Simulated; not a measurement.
**Sn2GeO3: a closer look at a trial structure**

The task, for Sn2GeO3: see whether it has a gap, which orbitals make up the states near it and how charge is shared and get the carriers' masses.

Program: an electronic-structure code. Level of theory: DFT PBE, scalar-relativistic, plane waves, PAW. These are calculated values, not measurements.

1 further run of the same task is left out (set aside as unsound or not needed).

### 1 The starting structure

The structure is orthorhombic, space group Pmn2_1 (No. 31). Conventional cell: a = 3.498 Å, b = 14.898 Å, c = 4.189 Å, α = 90.00°, β = 90.00°, γ = 90.00°. Sn (site symmetry m) is surrounded by 4 O at 2.20 to 2.32 Å. Around Ge (site symmetry m) lie 3 O at 1.90 to 2.07 Å. Around O (site symmetry m) lie 4 Sn at 2.20 to 2.32 Å. O (site symmetry m) is surrounded by 3 Ge at 1.90 to 2.07 Å.

As a file:

```xyz
12
Lattice="3.4979 0.0000 0.0000 0.0000 14.8982 0.0000 0.0000 0.0000 4.1886" Properties=species:S:1:pos:R:3 pbc="T T T"
Sn    0.0000   13.4539    0.0294
Sn    0.0000    3.7667    0.0335
Sn    1.7489    1.4444    2.1237
Sn    1.7489   11.1315    2.1278
Ge    0.0000    8.4570    3.8844
Ge    1.7489    6.4412    1.7901
O     0.0000   12.4632    2.1238
O     0.0000    2.7743    2.1222
O     0.0000    7.4375    2.2780
O     1.7489   12.1239    0.0279
O     1.7489    2.4351    0.0295
O     1.7489    7.4607    0.1837
```

The cell was relaxed beforehand at this level, from a generated guess; it is a trial structure. At a tolerance of 0.02 Å it has space group Pmn2_1 (No. 31); it has 18.19 Å³/atom, an uncorrected energy of -1.19 eV/atom over the elements.

### 2 Static run: bands, density of states and charges

input.yaml reads:

```yaml
crystal:
  lattice:
    - [3.4978619192, 0.0, 0.0]
    - [0.0, 14.8982453674, 0.0]
    - [0.0, 0.0, 4.1885671459]
  atoms:
    - { symbol: Sn, position: [0.0, 0.9030506481, 0.007022329] }
    - { symbol: Sn, position: [0.0, 0.2528306799, 0.0079921752] }
    - { symbol: Sn, position: [0.5, 0.0969493519, 0.507022329] }
    - { symbol: Sn, position: [0.5, 0.7471693201, 0.5079921752] }
    - { symbol: Ge, position: [0.0, 0.5676525788, 0.9273750158] }
    - { symbol: Ge, position: [0.5, 0.4323474212, 0.4273750158] }
    - { symbol: O, position: [0.0, 0.8365530741, 0.5070430681] }
    - { symbol: O, position: [0.0, 0.1862186079, 0.5066668225] }
    - { symbol: O, position: [0.0, 0.4992209789, 0.5438542905] }
    - { symbol: O, position: [0.5, 0.8137813921, 0.0066668225] }
    - { symbol: O, position: [0.5, 0.1634469259, 0.0070430681] }
    - { symbol: O, position: [0.5, 0.5007790211, 0.0438542905] }
basis:
  ecutwfc: 420
kpoints:
  mp_grid: { grid: [8, 2, 8] }
  band_path:
    path:
      - [[0.0, 0.0, 0.0], [0.5, 0.0, 0.0], [0.5, 0.5, 0.0], [0.0, 0.5, 0.0], [0.0, 0.0, 0.0], [0.0, 0.0, 0.5], [0.5, 0.0, 0.5], [0.5, 0.5, 0.5], [0.0, 0.5, 0.5], [0.0, 0.0, 0.5]]
      - [[0.5, 0.0, 0.0], [0.5, 0.0, 0.5]]
      - [[0.0, 0.5, 0.0], [0.0, 0.5, 0.5]]
      - [[0.5, 0.5, 0.0], [0.5, 0.5, 0.5]]
    npoints: 10
hamiltonian:
  xc: pbe
scf:
  occupations: { method: gaussian, width: 0.02 }
  n_extra_bands: 30
output:
  forces: true
  stress: true
  eigenvalues: true
  populations: true
  dos: { projected: true, de: 0.02, nscf_kmesh: { grid: [12, 3, 12] } }
  bader: false
  write_density: true
  write_potential: true
  elf: true
  volumetric_format: npy
```

Run with:

```console
$ dft run input.yaml --threads 1 --pin off --max-ram 2560MiB --backend cpu --events-out ev --progress --plain --runs-dir out
```

What it wrote:

```text
Warning: RAYON_NUM_THREADS=1 ignored (pool sized by the plan → 1); use --threads N
scf.n_extra_bands = 30 over 60 filled bands (N_el = 120.0): the run solves 90 bands
Engine: dft, x86_64-unknown-linux-gnu
Pseudopotentials: kind: paw
Pseudopotential: Sn, paw, valence charge 14, recommended cutoff 420 eV (normal), Sn.paw
Pseudopotential: Ge, paw, valence charge 14, recommended cutoff 420 eV (normal), Ge.paw
Pseudopotential: O, paw, valence charge 6, recommended cutoff 420 eV (normal), O.paw
Functional definition: PBE
  parameter kappa = 0.804
  parameter beta = 0.06672455060314922
  exchange = pbe_x(kappa = kappa, mu = beta*pi^2/3)
  correlation = pbe_c(beta = beta)
Crystal: 12 atoms, lattice volume = 218.275 Å³
Basis set: ecut = 420 eV, 4231 PW (Γ), exchange–correlation on 48×200×60 points (8 copies of the dense FFT grid, shifted against one another)
Bands: 90, of which v1, the nominal top of the filled ones, is band 60 counted from 1 (59 counted from 0)
Symmetry: 4 space group operations
Space group: Pmn21 (ITA 31), of the structure as read, at distance tolerance 6.0e-5 Å
k-points: 50 of 128 (time reversal used)
Non-local potential: Sn, projectors of the file, l = 0: 2, l = 1: 2, l = 2: 2, l = 3: 2
Non-local potential: Ge, projectors of the file, l = 0: 2, l = 1: 2, l = 2: 3, l = 3: 1
Non-local potential: O, projectors of the file, l = 0: 2, l = 1: 2, l = 2: 1
PAW form: soft (Blöchl's): semilocal exchange-correlation on the pseudo side does not see the compensation charge
PAW one-centre angular grid: Sn, 590 points (default); XC on 64 Gauss nodes
PAW one-centre angular grid: Ge, 590 points (default); XC on 64 Gauss nodes
PAW one-centre angular grid: O, 110 points (default); XC on 64 Gauss nodes
Initial density: superposition of atomic densities (neutral atoms: chi_scale 0, normalization atom), corrected by the library's trained network
Initial wavefunctions: pseudopotential atomic-orbital guess
Functional: x = pbe(κ = 0.804, μ = 0.2195149727645171), c = pbe(β = 0.06672455060314922)
SCF iter   1: F=—  HF=-36090.895464 eV  |F-HF|=—  |Δ(HF+E_count)|=         —  Δρ=2.07e-3  dr2=3.21e-2  ethr=1.77e-3  ⟨swp⟩=5.9  Hψ=19589  notcnv=0  defer=466
preconditioner: auto → Resta (q_TF=auto, 2.469 Å⁻¹)  ε∞=2.6  [insulator: Δε(μ)=0.934 eV  Ē_g=21.844 eV  σ=0.020 eV  W_gap=1.00  n_scr=58 (ndim 8)  ℏωp=27.5 eV  f_vac=0.045  D(μ)=0.00/eV (n_scr^D=0)  ε∞_Penn≈2.6]
SCF iter   2: F=—  HF=-36090.890695 eV  |F-HF|=—  |Δ(HF+E_count)|=   4.77e-3  Δρ=1.17e-3  dr2=2.64e-3  ethr=2.67e-5  ⟨swp⟩=2.5  Hψ=7305  notcnv=0  defer=1172
SCF iter   3: F=—  HF=-36090.891166 eV  |F-HF|=—  |Δ(HF+E_count)|=   4.71e-4  Δρ=6.58e-4  dr2=7.90e-4  ethr=2.20e-6  ⟨swp⟩=2.3  Hψ=6558  notcnv=0  defer=1172
SCF iter   4: F=—  HF=-36090.891505 eV  |F-HF|=—  |Δ(HF+E_count)|=   3.39e-4  Δρ=3.32e-4  dr2=2.03e-4  ethr=6.58e-7  ⟨swp⟩=2.0  Hψ=4673  notcnv=0  defer=1172
SCF iter   5: F=—  HF=-36090.891597 eV  |F-HF|=—  |Δ(HF+E_count)|=   9.26e-5  Δρ=8.96e-5  dr2=1.75e-5  ethr=1.69e-7  ⟨swp⟩=2.0  Hψ=4589  notcnv=0  defer=1172
SCF iter   6: F=—  HF=-36090.891528 eV  |F-HF|=—  |Δ(HF+E_count)|=   6.92e-5  Δρ=4.51e-5  dr2=4.34e-6  ethr=1.46e-8  ⟨swp⟩=2.0  Hψ=4596  notcnv=0  defer=1172
SCF iter   7: F=—  HF=-36090.891530 eV  |F-HF|=—  |Δ(HF+E_count)|=   1.35e-6  Δρ=1.69e-5  dr2=3.97e-7  ethr=3.62e-9  ⟨swp⟩=2.0  Hψ=4584  notcnv=0  defer=1172
SCF iter   8: F=-36090.891530 eV  HF=-36090.891530 eV  |F-HF|=5.94e-9  |Δ(HF+E_count)|=   4.80e-7  Δρ=6.32e-6  dr2=8.31e-8  ethr=8.33e-11  ⟨swp⟩=18.0  Hψ=35419  notcnv=0
SCF 1 converged in 8 iterations: F = -36090.891530 eV  dr2 = 8.31e-8
NSCF: frozen V_eff on 124 k-points
NSCF: frozen V_eff on 98 k-points
SCF converged after 8 iterations
Free energy (F): -36090.891530 eV
Harris-Foulkes:  -36090.891530 eV  (|F-HF|=5.94e-9)
Internal energy: -36090.891530 eV  (E = F + TS)
E sigma→0 (E₀):  -36090.891530 eV
Fermi energy:    8.427997 eV
--- Per-component energies (eV) ---
  E_band       = -814.386981
  E_kinetic    = 2011.594939
  E_local      = -11960.818571  (includes V_loc(G=0)·N_el)
  E_nonlocal   = 990.942090
  E_hartree    = 5731.407173
  E_xc         = -2121.881762
  E_vxc        = -1074.458858  (∫ρ·V_xc dr)
  E_paw        = -21524.569402  (= ΣΔE_a)
  E_vpaw       = -2244.479915  (= ΣTr[D̂ρ^β])
  E_aug_tail   = 0.014936  (compensation charges beyond the density's cutoff)
  E_ewald      = -9217.580934
  E_smearing   = -0.000000  (= −TS)
  E_closure    = -0.000000  (closes the sum)
  Σ components = -36090.891530   (vs F -36090.891530, Δ=0.00e0)
--- Forces (eV/Å), atoms counted from 1 ---
  atom   1  Sn     0.00000000    -0.00358826     0.00079992
  atom   2  Sn    -0.00000000    -0.00199976     0.00001032
  atom   3  Sn    -0.00000000     0.00358826     0.00079992
  atom   4  Sn    -0.00000000     0.00199976     0.00001032
  atom   5  Ge    -0.00000000    -0.00081812    -0.00022913
  atom   6  Ge    -0.00000000     0.00081812    -0.00022913
  atom   7  O      0.00000000    -0.00048322     0.00015083
  atom   8  O     -0.00000000    -0.00278537    -0.00134807
  atom   9  O      0.00000000    -0.00247963     0.00061241
  atom  10  O     -0.00000000     0.00278537    -0.00134807
  atom  11  O      0.00000000     0.00048322     0.00015083
  atom  12  O      0.00000000     0.00247963     0.00061241
  max |Σ_I F_I| component: 7.43e-6 eV/Å
--- Stress (GPa, compression-positive) ---
       -0.049104       0.000000       0.000000
        0.000000      -0.015556      -0.000000
        0.000000      -0.000000       0.025954
  P = ⅓ Tr σ = -0.0129 GPa (-0.129 kbar)
--- Band table (eV; the first three rows and the last of 50) ---
  k-point 0: bands = ["-16.7504", "-16.6604", "-16.6578", "-16.6474", "-16.6424", "-16.6006", "-16.5532", "-16.5506", "-16.5404", "-16.5281", "-13.5823", "-13.5790", "-13.2480", "-13.2452", "-13.1753", "-13.1678", "-13.1664", "-13.1639", "-13.1626", "-13.1615", "-13.1389", "-13.1354", "-13.1311", "-13.1278", "-13.1071", "-13.1004", "-13.0875", "-13.0830", "-13.0800", "-13.0690", "-12.0403", "-11.5357", "-11.5276", "-9.9023", "-9.2036", "-9.2030", "-1.4490", "-0.2452", "0.3573", "1.8825", "1.9084", "1.9621", "2.1825", "2.3235", "3.1349", "3.1560", "3.4006", "3.6475", "3.8622", "4.5672", "4.7968", "4.9651", "5.2858", "5.2879", "5.3822", "5.4061", "5.8217", "6.9118", "7.0300", "7.6619", "9.4295", "10.0548", "10.3209", "10.9547", "11.0687", "11.8072", "12.1296", "12.2090", "12.6479", "12.8318", "13.0233", "13.3338", "14.5341", "14.6044", "14.7828", "14.8055", "15.3355", "15.9884", "16.1880", "16.2487", "16.2790", "16.9500", "17.3167", "17.5079", "18.2567", "19.7819", "20.4298", "20.6712", "20.8794", "21.0657"]
  k-point 1: bands = ["-16.7464", "-16.6623", "-16.6576", "-16.6480", "-16.6417", "-16.6039", "-16.5526", "-16.5497", "-16.5408", "-16.5294", "-13.5704", "-13.5674", "-13.2543", "-13.2515", "-13.1745", "-13.1694", "-13.1674", "-13.1666", "-13.1644", "-13.1632", "-13.1344", "-13.1301", "-13.1276", "-13.1268", "-13.1059", "-13.1048", "-13.1009", "-13.0964", "-13.0825", "-13.0766", "-11.9704", "-11.4434", "-11.4354", "-9.9994", "-9.2951", "-9.2949", "-1.3468", "-0.2194", "0.3173", "1.8002", "2.0454", "2.0617", "2.2562", "2.4212", "2.8941", "3.2083", "3.2158", "3.2284", "4.0774", "4.4513", "4.6577", "4.9274", "5.1940", "5.1965", "5.5070", "5.6047", "5.6917", "6.9795", "7.0534", "7.5722", "9.5027", "10.0295", "10.3606", "10.5567", "10.9421", "11.6695", "12.6299", "12.7676", "12.8218", "12.9961", "13.0022", "13.4276", "14.4147", "14.5651", "14.6461", "14.7671", "15.7743", "16.1280", "16.1880", "16.2118", "16.3656", "17.1603", "17.6091", "17.6845", "18.7194", "19.8136", "20.6017", "20.7832", "20.8423", "21.0647"]
  k-point 2: bands = ["-16.7352", "-16.6686", "-16.6570", "-16.6497", "-16.6393", "-16.6122", "-16.5510", "-16.5472", "-16.5420", "-16.5324", "-13.5364", "-13.5344", "-13.2851", "-13.2822", "-13.1729", "-13.1723", "-13.1721", "-13.1683", "-13.1682", "-13.1674", "-13.1403", "-13.1336", "-13.1234", "-13.1221", "-13.1203", "-13.1162", "-13.1042", "-13.1026", "-13.0809", "-13.0780", "-11.7675", "-11.1887", "-11.1811", "-10.2668", "-9.5547", "-9.5536", "-1.0471", "-0.1051", "0.3018", "1.4475", "1.9845", "2.0847", "2.4713", "2.5491", "2.5830", "2.8314", "3.4202", "3.4376", "4.0809", "4.1368", "4.5836", "4.7950", "4.9373", "4.9408", "5.3314", "5.6588", "5.8112", "6.9322", "6.9859", "7.1954", "9.5866", "9.9349", "10.2250", "11.0366", "11.4798", "11.5546", "12.4141", "12.9597", "13.1059", "13.6382", "13.7049", "13.8224", "13.9417", "14.5691", "14.6314", "14.7610", "15.7855", "15.8988", "16.5535", "16.8687", "17.0260", "17.8573", "18.1606", "18.2052", "19.4384", "19.8890", "20.3986", "20.4932", "20.6484", "20.7135"]
  k-point 49: bands = ["-16.7242", "-16.7242", "-16.6386", "-16.6386", "-16.6178", "-16.6178", "-16.5547", "-16.5547", "-16.5303", "-16.5303", "-13.5225", "-13.5225", "-13.5164", "-13.5164", "-13.1969", "-13.1969", "-13.1911", "-13.1911", "-13.1463", "-13.1463", "-13.1400", "-13.1400", "-13.0902", "-13.0902", "-13.0794", "-13.0794", "-13.0644", "-13.0644", "-13.0575", "-13.0575", "-10.7217", "-10.7217", "-9.9244", "-9.9244", "-9.9143", "-9.9143", "-1.4308", "-1.4308", "-0.2794", "-0.2794", "-0.2454", "-0.2454", "2.9619", "2.9619", "3.2280", "3.2280", "3.2910", "3.2910", "5.2098", "5.2098", "5.6037", "5.6037", "5.7067", "5.7067", "5.8866", "5.8866", "6.4216", "6.4216", "6.5324", "6.5324", "9.0500", "9.0500", "9.4438", "9.4438", "10.8123", "10.8123", "12.0319", "12.0319", "13.0943", "13.0943", "13.2178", "13.2178", "13.9975", "13.9975", "14.0161", "14.0161", "14.8064", "14.8064", "16.3432", "16.3432", "16.6669", "16.6669", "17.7161", "17.7161", "18.6109", "18.6109", "19.4191", "19.4191", "20.5631", "20.5631"]
--- Löwdin populations: 12 sites ---
  site symbol       q [e]
     0     Sn     13.1746
     1     Sn     13.1494
     2     Sn     13.1746
     3     Sn     13.1494
     4     Ge     13.3059
     5     Ge     13.3059
     6      O      6.7581
     7      O      6.7575
     8      O      6.6603
     9      O      6.7575
    10      O      6.7581
    11      O      6.6603
  spilling = 0.003236 (of n_electrons = 120.000000)
```

Run time: 7.9 min. Hardware: 1 thread of Intel Xeon at 2.70GHz, shared host; peak memory 1.6 GiB.

By site:

```
atom  Löwdin electrons
 Sn1             13.17
 Sn2             13.15
 Sn3             13.17
 Sn4             13.15
 Ge5             13.31
 Ge6             13.31
  O7              6.76
  O8              6.76
  O9              6.66
 O10              6.76
 O11              6.76
 O12              6.66
```

The Löwdin counts miss 0.39 of the 120 electrons, which the atomic orbitals do not span, so they are no charges.

bands.tsv at the labelled points (eV, zero at the valence-band top; the bands nearest the gap):

```
point  band 57  band 58  band 59  band 60  band 61  band 62  band 63  band 64
    Γ    -2.14    -1.05    -0.94    -0.30     1.46     2.09     2.35     2.99
    X    -1.48    -1.48    -1.33    -1.33     2.48     2.48     2.56     2.56
    S    -1.60    -1.60    -1.28    -1.28     2.47     2.47     2.56     2.56
    Y    -2.06    -1.60    -0.59    -0.27     1.47     2.04     2.36     2.83
    Γ    -2.14    -1.05    -0.94    -0.30     1.46     2.09     2.35     2.99
    Z    -1.83    -1.83    -1.37    -1.37     2.43     2.43     2.79     2.79
    U    -1.60    -1.60    -1.37    -1.37     0.94     0.94     1.90     1.90
    R    -1.54    -1.54    -1.43    -1.43     1.08     1.08     1.48     1.48
    T    -1.99    -1.99    -1.29    -1.29     2.34     2.34     2.96     2.96
    Z    -1.83    -1.83    -1.37    -1.37     2.43     2.43     2.79     2.79
    X    -1.48    -1.48    -1.33    -1.33     2.48     2.48     2.56     2.56
    U    -1.60    -1.60    -1.37    -1.37     0.94     0.94     1.90     1.90
    Y    -2.06    -1.60    -0.59    -0.27     1.47     2.04     2.36     2.83
    T    -1.99    -1.99    -1.29    -1.29     2.34     2.34     2.96     2.96
    S    -1.60    -1.60    -1.28    -1.28     2.47     2.47     2.56     2.56
    R    -1.54    -1.54    -1.43    -1.43     1.08     1.08     1.48     1.48
```

Highest filled and lowest empty level along the path:

```
distance (1/Å)  highest filled (eV)  lowest empty (eV)
          0.00                -0.30               1.46
          0.36                 0.00               2.43
          0.72                -0.85               2.19
          0.94                -1.32               2.48
          1.02                -1.29               2.48
          1.11                -1.28               2.47
          1.47                -0.29               2.24
          1.83                -0.20               1.74
          2.05                -0.27               1.47
          2.13                -0.29               1.46
          2.22                -0.30               1.46
          2.52                -0.58               1.58
          2.82                -1.22               2.08
          3.15                -1.39               2.53
          3.51                -1.50               2.11
          3.87                -1.37               0.94
          3.95                -1.39               0.98
          4.03                -1.43               1.06
          4.26                -1.48               1.36
          4.62                -1.40               2.68
          4.98                -1.29               2.34
          5.06                -1.32               2.37
          5.14                -1.36               2.42
          5.26                -1.34               2.46
          5.56                -1.54               1.87
          5.86                -1.41               1.00
          6.09                -0.32               1.57
          6.39                -0.98               1.60
          6.69                -1.29               2.34
          6.91                -1.40               2.23
          7.21                -1.56               1.44
```

Counts of states by energy window (eV from the valence-band top), total and by projection:

| from | to | total | Sn 5s | Sn 5p | Ge 4p | O 2p |
| --- | --- | --- | --- | --- | --- | --- |
| -8 | -7 | 5.09 | 2.11 | 0.13 | 0.05 | 2.30 |
| -7 | -6 | 2.91 | 0.79 | 0.15 | 0.21 | 1.35 |
| -6 | -5 | 6.36 | 0.42 | 0.95 | 0.55 | 4.14 |
| -5 | -4 | 7.53 | 0.17 | 0.95 | 0.44 | 5.72 |
| -4 | -3 | 6.43 | 0.09 | 0.66 | 0.30 | 5.12 |
| -3 | -2 | 8.19 | 0.38 | 0.77 | 0.51 | 6.03 |
| -2 | -1 | 5.86 | 1.31 | 1.18 | 0.44 | 2.40 |
| -1 | 0 | 1.90 | 0.45 | 0.27 | 0.12 | 0.80 |
| 0 | 1 | 0.00 | 0.00 | 0.00 | 0.00 | 0.00 |
| 1 | 2 | 1.47 | 0.07 | 0.73 | 0.29 | 0.16 |
| 2 | 3 | 6.42 | 0.38 | 2.64 | 1.49 | 0.96 |
| 3 | 4 | 4.98 | 0.49 | 1.94 | 1.10 | 0.85 |
| 4 | 5 | 5.09 | 0.14 | 2.27 | 1.26 | 0.70 |
| 5 | 6 | 6.86 | 0.13 | 3.61 | 1.32 | 0.86 |

A further 76 or so states lie below the table's range.

Density in a lattice plane of the grid's cell (edges 14.90 and 4.19 Å, at 0.000 of the third edge), which holds Sn and Ge and O.

Ten even steps from '0' (0.01 e/Å³) to '9' (15.85 e/Å³):
```
000000100000024000000010
000000000000100000000000
000033000001400000004100
000000000000000000000000
000000100000000000000010
000001920000037000000480
```
Columns run along the first of these edges and rows up along the second, over one cell in 24 and 6 even steps from the bottom left corner. Atoms in the plane (fractional): Sn at (0.90, 0.01), Sn at (0.25, 0.01), Ge at (0.57, 0.93), O at (0.84, 0.51), O at (0.19, 0.51), O at (0.50, 0.54).

ELF in the same plane.

Ten even steps from '0' (0.00) to '9' (0.86):
```
700012248202311770001235
000399321019973410169712
011667700029592001294930
100388221004840000169623
700012247200026930001225
920012017600210790002004
```
Columns run along the first of these edges and rows up along the second, over one cell in 24 and 6 even steps from the bottom left corner. Atoms in the plane (fractional): Sn at (0.90, 0.01), Sn at (0.25, 0.01), Ge at (0.57, 0.93), O at (0.84, 0.51), O at (0.19, 0.51), O at (0.50, 0.54).

Both are smooth fields of the valence electrons: close to the nuclei they are not physical.

The highest ELF values outside the cores: 0.90 beside Ge, off the lines to its neighbours, 1.3 Å from Ge; 0.87 beside O, off the lines to its neighbours, 0.6 Å from O; 0.84 in the shell around O, 0.6 Å from O.

### 3 Seeking the band edges over the whole zone

Edit input.yaml of step 2 so:

```diff
@@ -22,9 +22,3 @@
   mp_grid: { grid: [8, 2, 8] }
-  band_path:
-    path:
-      - [[0.0, 0.0, 0.0], [0.5, 0.0, 0.0], [0.5, 0.5, 0.0], [0.0, 0.5, 0.0], [0.0, 0.0, 0.0], [0.0, 0.0, 0.5], [0.5, 0.0, 0.5], [0.5, 0.5, 0.5], [0.0, 0.5, 0.5], [0.0, 0.0, 0.5]]
-      - [[0.5, 0.0, 0.0], [0.5, 0.0, 0.5]]
-      - [[0.0, 0.5, 0.0], [0.0, 0.5, 0.5]]
-      - [[0.5, 0.5, 0.0], [0.5, 0.5, 0.5]]
-    npoints: 10
+  band_path: { path: [VBM, CBM], npoints: 2 }
 hamiltonian:
@@ -33,13 +27,11 @@
   occupations: { method: gaussian, width: 0.02 }
-  n_extra_bands: 30
 output:
-  forces: true
-  stress: true
+  forces: false
+  stress: false
   eigenvalues: true
-  populations: true
-  dos: { projected: true, de: 0.02, nscf_kmesh: { grid: [12, 3, 12] } }
-  bader: false
-  write_density: true
-  write_potential: true
-  elf: true
-  volumetric_format: npy
+checkpoint:
+  read: start.run
+  write: ck
+  compress: false
+  write_wavefunctions: false
+  write_every: 100000
```

Run with:

```console
$ dft run input.yaml --threads 1 --pin off --max-ram 2560MiB --backend cpu --events-out ev --progress --plain --runs-dir out
```

What it wrote (excerpt; [...] marks lines left out):

```text
Warning: checkpoint.read: basis.xc_grid differs: saved 2, current 1 (points along each axis for each point of the dense box; where the key is left out runs that use forces, runs that use the stress, dielectric runs by a finite field, finite-displacement phonons, runs of [...]
Warning: RAYON_NUM_THREADS=1 ignored (pool sized by the plan → 1); use --threads N
[...]
[... 5 set-up lines as earlier in the session ...]
[...]
Crystal: 12 atoms, lattice volume = 218.275 Å³
Basis set: ecut = 420 eV, 4231 PW (Γ)
Bands: 72, of which v1, the nominal top of the filled ones, is band 60 counted from 1 (59 counted from 0)
[... 2 set-up lines as earlier in the session ...]
k-points: 50 of 128 (time reversal used)
[...]
SCF iter   1: F=—  HF=-36090.891619 eV  |F-HF|=—  |Δ(HF+E_count)|=         —  Δρ=7.02e-6  dr2=1.03e-7  ethr=1.26e-7  ⟨swp⟩=3.1  Hψ=23822  notcnv=0
[...]
SCF iter   3: F=-36090.891618 eV  HF=-36090.891618 eV  |F-HF|=1.63e-8  |Δ(HF+E_count)|=   5.92e-9  Δρ=2.09e-6  dr2=9.14e-9  ethr=3.44e-11  ⟨swp⟩=1.0  Hψ=8435  notcnv=0
[...]
NSCF: frozen V_eff on 64 k-points
NSCF: frozen V_eff on 64 k-points
NSCF: frozen V_eff on 64 k-points
NSCF: frozen V_eff on 64 k-points
NSCF: frozen V_eff on 14 k-points
NSCF: frozen V_eff on 7 k-points
NSCF: frozen V_eff on 18 k-points
NSCF: frozen V_eff on 10 k-points
NSCF: frozen V_eff on 18 k-points
NSCF: frozen V_eff on 18 k-points
NSCF: frozen V_eff on 3 k-points
NSCF: frozen V_eff on 11 k-points
NSCF: frozen V_eff on 11 k-points
NSCF: frozen V_eff on 3 k-points
SCF converged after 3 iterations
Free energy (F): -36090.891618 eV
[...]
E sigma→0 (E₀):  -36090.891618 eV
Fermi energy:    8.428002 eV
[...]
--- Band table (eV; the first three rows and the last of 50) ---
[...]
```

Wall time 5.8 min (1 thread of Intel Xeon at 2.70GHz, shared host); peak memory 0.77 GiB.

start.run is the saved state of the run that this one goes on from.

[end of part 1 of 2]
